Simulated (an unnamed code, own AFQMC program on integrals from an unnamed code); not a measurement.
# ZrF+ (quintet): quantum Monte Carlo beside coupled cluster, def2-TZVP

Aim: compute ZrF+ (quintet) with auxiliary-field quantum Monte Carlo on the same integrals as coupled cluster, and set the energies side by side.

Program: unnamed code, Gaussian basis, and an in-house AFQMC program on its integrals; all values are calculated. Level of theory: def2-TZVP, frozen cores. These are calculated values, not measurements.

To be run: CCSD(T) on UHF; PBE (unrestricted); CCSDT(Q) on UHF; r2SCAN (unrestricted); PBE0 (unrestricted); B3LYP (unrestricted); wB97M-V (unrestricted); B2PLYP (unrestricted); Phaseless AFQMC, CISD trial on UHF; Phaseless AFQMC, single-determinant trial on UHF; Free-projection AFQMC, CISD trial on UHF.

**1. The system**

The geometry is a PBE0/def2-TZVP stationary point (not a proven minimum) of the parent state, kept for this charge and spin. No spin-orbit coupling is included. Elements past krypton take def2 core potentials.

2 atoms, charge 1, spin multiplicity 5.

Atoms are counted from 1 here; the program's logs count them from 0.

Bond lengths: Zr1–F2 1.889 Å.

**2. CCSD(T) on UHF**

in.yaml reads:

```yaml
crystal:
  periodic: [false, false, false]
  atoms:
    - {symbol: Zr, position_ang: [0.000000, 0.000000, 0.000000]}
    - {symbol: F, position_ang: [0.000000, 0.000000, 1.888800]}
basis:
  gaussian: {orbitals: def2-TZVP}
total_charge: 1
magnetization: {spin_polarized: true, initial_magnetization: 4}
correlation: {method: ccsd_t, electrons: outside_noble_gas, hamiltonian_folder: ham}
```

Launch:

```console
> dft run in.yaml --threads 1 --pin off --events-out ev --progress --plain --max-ram 24576MiB --backend cuda --devices 0, --max-vram 18GiB
```

Log, cut to the lines that bear on the results:

```text
Functional definition: HF
  name "HF"
  cite "Fock, Z. Phys. 61, 126 (1930) doi:10.1007/BF01340294"
  parent pbe
[...]
573 factors; integrals over basis functions are off by at most 1.3e-3 eV
[...]
mean field -3961.96930003 eV, -145.5996862569 hartree, gradient 7.5e-10 eV, S^2 6.007779; 50 other end points of the search recorded, 0 dependent functions left out
determinant -3961.96930003 eV, -145.5996862569 hartree, with singles and doubles -3968.21187577 eV, -145.8290966840 hartree
determinant -3961.96866359 eV, -145.5996628680 hartree, with singles and doubles -3968.21154900 eV, -145.8290846753 hartree
determinant -3961.90163377 eV, -145.5971995678 hartree, with singles and doubles -3968.16522578 eV, -145.8273823282 hartree
determinant -3961.86401739 eV, -145.5958171912 hartree, with singles and doubles -3968.15538667 eV, -145.8270207477 hartree
determinant -3961.73983983 eV, -145.5912537500 hartree, with singles and doubles -3967.99670656 eV, -145.8211893612 hartree
determinant -3961.72768191 eV, -145.5908069549 hartree, with singles and doubles -3968.00894488 eV, -145.8216391114 hartree
determinant -3961.63103425 eV, -145.5872552189 hartree, with singles and doubles -3968.03310783 eV, -145.8225270832 hartree
determinant -3961.59819322 eV, -145.5860483332 hartree, with singles and doubles -3967.84202024 eV, -145.8155047439 hartree
[...]
determinant -3961.07234699 eV, -145.5667238406 hartree, with singles and doubles -3967.37027258 eV, -145.7981683370 hartree
determinant -3960.96712704 eV, -145.5628570787 hartree, with singles and doubles -3967.35507235 eV, -145.7976097390 hartree
determinant -3960.93572227 eV, -145.5617029747 hartree, with singles and doubles -3967.30567254 eV, -145.7957943293 hartree
determinant -3960.87362030 eV, -145.5594207694 hartree, with singles and doubles -3967.14910046 eV, -145.7900404116 hartree
determinant -3960.74144306 eV, -145.5545633453 hartree, with singles and doubles -3967.10558317 eV, -145.7884411807 hartree
determinant -3960.52504963 eV, -145.5466110335 hartree, with singles and doubles -3966.70479155 eV, -145.7737123603 hartree
determinant -3960.52307433 eV, -145.5465384425 hartree, with singles and doubles -3966.70263104 eV, -145.7736329632 hartree
determinant -3959.82079052 eV, -145.5207299887 hartree, with singles and doubles -3966.05435121 eV, -145.7498091188 hartree
determinant -3959.81968149 eV, -145.5206892327 hartree, with singles and doubles -3966.05401022 eV, -145.7497965876 hartree
5 core orbitals not correlated, not the lowest: weight in the atoms' cores, before any rotation towards them, 0.875 or more for the frozen orbitals, at most 0.205 for the correlated occupied ones
reference -3961.96930003 eV, -145.5996862569 hartree; 7, 3 occupied and 59, 63 virtual orbitals, 573 factors
second order -5.82348608 eV of doubles, -0.00000000 eV of singles
cycle   1  -6.27288686 eV  change   -2.5e-7 eV  update   7.7e-6
perturbative correction -0.11594114 eV, -0.0042607583 hartree
Total energy: -3968.35812803 eV, -145.8344713553 hartree
```

Run time: 33 s. Hardware: 1 × NVIDIA H100 80GB HBM3 with 1 thread of AMD EPYC 7R13 (Zen 3), shared host; peak host memory 1.6 GiB.

From the report: ⟨S²⟩ of the determinant 6.008 (pure quintet: 6.00); correlation -6.3888 eV; T1 0.013; largest double amplitude 0.03.

This run also writes the integrals to the folder ham.

**3. PBE (unrestricted)**

Edit in.yaml of step 2 so:

```diff
@@ -9,2 +9,3 @@
 magnetization: {spin_polarized: true, initial_magnetization: 4}
-correlation: {method: ccsd_t, electrons: outside_noble_gas, hamiltonian_folder: ham}
+hamiltonian: {xc: {name: PBE}}
+output: {orbitals: {seedname: orbitals}}
```

Launch:

```console
> dft run in.yaml --threads 1 --pin off --events-out ev --progress --plain --max-ram 8192MiB --backend cpu
```

Log, cut to the lines that bear on the results:

```text
Functional definition: PBE
  name "PBE"
  cite "Perdew, Burke & Ernzerhof, Phys. Rev. Lett. 77, 3865 (1996) doi:10.1103/PhysRevLett.77.3865"
  parent pbe
[...]
477 factors; their error is unknown
[...]
mean field -3980.83170308 eV, -146.2928667836 hartree, gradient 2.5e-6 eV, S^2 6.001790; 28 other end points of the search recorded, 0 dependent functions left out
reference -3980.83174975 eV, -146.2928684985 hartree; 12, 8 occupied and 59, 63 virtual orbitals, 477 factors
Total energy: -3980.83174975 eV, -146.2928684985 hartree
```

It took 54 s on 1 thread of AMD EPYC 7R13 (Zen 3), shared host; peak memory 1.6 GiB.

From the report: ⟨S²⟩ of the determinant 6.002 (pure quintet: 6.00).

**4. CCSDT(Q) on UHF**

Edit in.yaml of step 3 so:

```diff
@@ -9,3 +9,2 @@
 magnetization: {spin_polarized: true, initial_magnetization: 4}
-hamiltonian: {xc: {name: PBE}}
-output: {orbitals: {seedname: orbitals}}
+correlation: {method: ccsdt_q, electrons: outside_noble_gas}
```

Launch:

```console
> dft run in.yaml --threads 1 --pin off --events-out ev --progress --plain --max-ram 24576MiB --backend cuda --devices 0, --max-vram 18GiB
```

Log, cut to the lines that bear on the results:

```text
Functional definition: HF
  name "HF"
  cite "Fock, Z. Phys. 61, 126 (1930) doi:10.1007/BF01340294"
  parent pbe
[...]
991 factors; integrals over basis functions are off by at most 1.5e-7 eV
[...]
mean field -3961.96936578 eV, -145.5996886733 hartree, gradient 1.7e-9 eV, S^2 6.007779; 48 other end points of the search recorded, 0 dependent functions left out
determinant -3961.96936578 eV, -145.5996886733 hartree, with singles and doubles -3968.21181394 eV, -145.8290944117 hartree
determinant -3961.96872934 eV, -145.5996652844 hartree, with singles and doubles -3968.21100560 eV, -145.8290647058 hartree
determinant -3961.90170008 eV, -145.5972020045 hartree, with singles and doubles -3968.16508457 eV, -145.8273771390 hartree
determinant -3961.86408414 eV, -145.5958196443 hartree, with singles and doubles -3968.15530251 eV, -145.8270176548 hartree
[...]
determinant -3960.74151749 eV, -145.5545660807 hartree, with singles and doubles -3967.10566651 eV, -145.7884442435 hartree
determinant -3960.52313816 eV, -145.5465407885 hartree, with singles and doubles -3966.70270131 eV, -145.7736355455 hartree
determinant -3959.81975057 eV, -145.5206917712 hartree, with singles and doubles -3966.05408741 eV, -145.7497994244 hartree
5 core orbitals not correlated, not the lowest: weight in the atoms' cores, before any rotation towards them, 0.875 or more for the frozen orbitals, at most 0.205 for the correlated occupied ones
reference -3961.96936578 eV, -145.5996886733 hartree; 7, 3 occupied and 59, 63 virtual orbitals, 991 factors
second order -5.82349451 eV of doubles, -0.00000000 eV of singles
cycle   1  -6.13542612 eV  change   -3.1e-1 eV  update   4.5e-2
[...]
cycle  14  -6.40941604 eV  change   -6.8e-7 eV  update   4.1e-7
perturbative correction -0.00631915 eV, -0.0002322244 hartree
Total energy: -3968.38510097 eV, -145.8354625927 hartree
```

It took 36 s on 1 × NVIDIA H100 80GB HBM3 with 1 thread of AMD EPYC 7R13 (Zen 3), shared host; peak host memory 1.6 GiB.

From the report: ⟨S²⟩ of the determinant 6.008 (pure quintet: 6.00); correlation -6.4157 eV; T1 0.019; largest double amplitude 0.16.

**5. r2SCAN (unrestricted)**

Edit in.yaml of step 4 so:

```diff
@@ -9,2 +9,2 @@
 magnetization: {spin_polarized: true, initial_magnetization: 4}
-correlation: {method: ccsdt_q, electrons: outside_noble_gas}
+hamiltonian: {xc: {name: r2SCAN}}
```

Launch:

```console
> dft run in.yaml --threads 1 --pin off --events-out ev --progress --plain --max-ram 8192MiB --backend cpu
```

Log, cut to the lines that bear on the results:

```text
Functional definition: r2SCAN
  name "r2SCAN"
  cite "Furness, Kaplan, Ning, Perdew & Sun, J. Phys. Chem. Lett. 11, 8208 (2020) doi:10.1021/acs.jpclett.0c02405"
  cite "Furness, Kaplan, Ning, Perdew & Sun, J. Phys. Chem. Lett. 11, 9248 (2020) doi:10.1021/acs.jpclett.0c03077"
  parent r2scan
[...]
477 factors; their error is unknown
[...]
mean field -3983.02662400 eV, -146.3735286394 hartree, gradient 4.4e-6 eV, S^2 6.003778; 25 other end points of the search recorded, 0 dependent functions left out
reference -3983.02663883 eV, -146.3735291848 hartree; 12, 8 occupied and 59, 63 virtual orbitals, 477 factors
Total energy: -3983.02663883 eV, -146.3735291848 hartree
```

Run time: 69 s. Hardware: 1 thread of AMD EPYC 7R13 (Zen 3), shared host; peak memory 1.6 GiB.

From the report: ⟨S²⟩ of the determinant 6.004 (pure quintet: 6.00).

**6. PBE0 (unrestricted)**

Edit in.yaml of step 5 so:

```diff
@@ -9,2 +9,3 @@
 magnetization: {spin_polarized: true, initial_magnetization: 4}
-hamiltonian: {xc: {name: r2SCAN}}
+hamiltonian: {xc: {name: PBE0}}
+output: {orbitals: {seedname: orbitals}}
```

The command is unchanged.

Log, cut to the lines that bear on the results:

```text
Functional definition: PBE0
  name "PBE0"
  cite "Adamo & Barone, J. Chem. Phys. 110, 6158 (1999) doi:10.1063/1.478522"
  cite "Perdew, Burke & Ernzerhof, Phys. Rev. Lett. 77, 3865 (1996) doi:10.1103/PhysRevLett.77.3865"
  parent pbe
[...]
555 factors; their error is unknown
[...]
mean field -3980.64431383 eV, -146.2859803555 hartree, gradient 6.4e-6 eV, S^2 6.002706; 8 other end points of the search recorded, 0 dependent functions left out
reference -3980.64434862 eV, -146.2859816341 hartree; 12, 8 occupied and 59, 63 virtual orbitals, 555 factors
Total energy: -3980.64434862 eV, -146.2859816341 hartree
```

Run time: 32 s. Hardware: 1 thread of AMD EPYC 7R13 (Zen 3), shared host; peak memory 1.7 GiB.

From the report: ⟨S²⟩ of the determinant 6.003 (pure quintet: 6.00).

**7. B3LYP (unrestricted)**

Edit in.yaml of step 6 so:

```diff
@@ -9,3 +9,2 @@
 magnetization: {spin_polarized: true, initial_magnetization: 4}
-hamiltonian: {xc: {name: PBE0}}
-output: {orbitals: {seedname: orbitals}}
+hamiltonian: {xc: {name: B3LYP}}
```

Same command.

Log, cut to the lines that bear on the results:

```text
Functional definition: B3LYP
  name "B3LYP"
  cite "Stephens, Devlin, Chabalowski & Frisch, J. Phys. Chem. 98, 11623 (1994) doi:10.1021/j100096a001"
  cite "Becke, Phys. Rev. A 38, 3098 (1988) doi:10.1103/PhysRevA.38.3098"
  cite "Lee, Yang & Parr, Phys. Rev. B 37, 785 (1988) doi:10.1103/PhysRevB.37.785"
  cite "Vosko, Wilk & Nusair, Can. J. Phys. 58, 1200 (1980) doi:10.1139/p80-159"
[...]
511 factors; their error is unknown
[...]
mean field -3983.74163448 eV, -146.3998047900 hartree, gradient 2.6e-6 eV, S^2 6.002182; 21 other end points of the search recorded, 0 dependent functions left out
reference -3983.74183036 eV, -146.3998119885 hartree; 12, 8 occupied and 59, 63 virtual orbitals, 511 factors
Total energy: -3983.74183036 eV, -146.3998119885 hartree
```

Wall time 50 s (1 thread of AMD EPYC 7R13 (Zen 3), shared host); peak memory 1.7 GiB.

From the report: ⟨S²⟩ of the determinant 6.002 (pure quintet: 6.00).

[end of part 1 of 2]
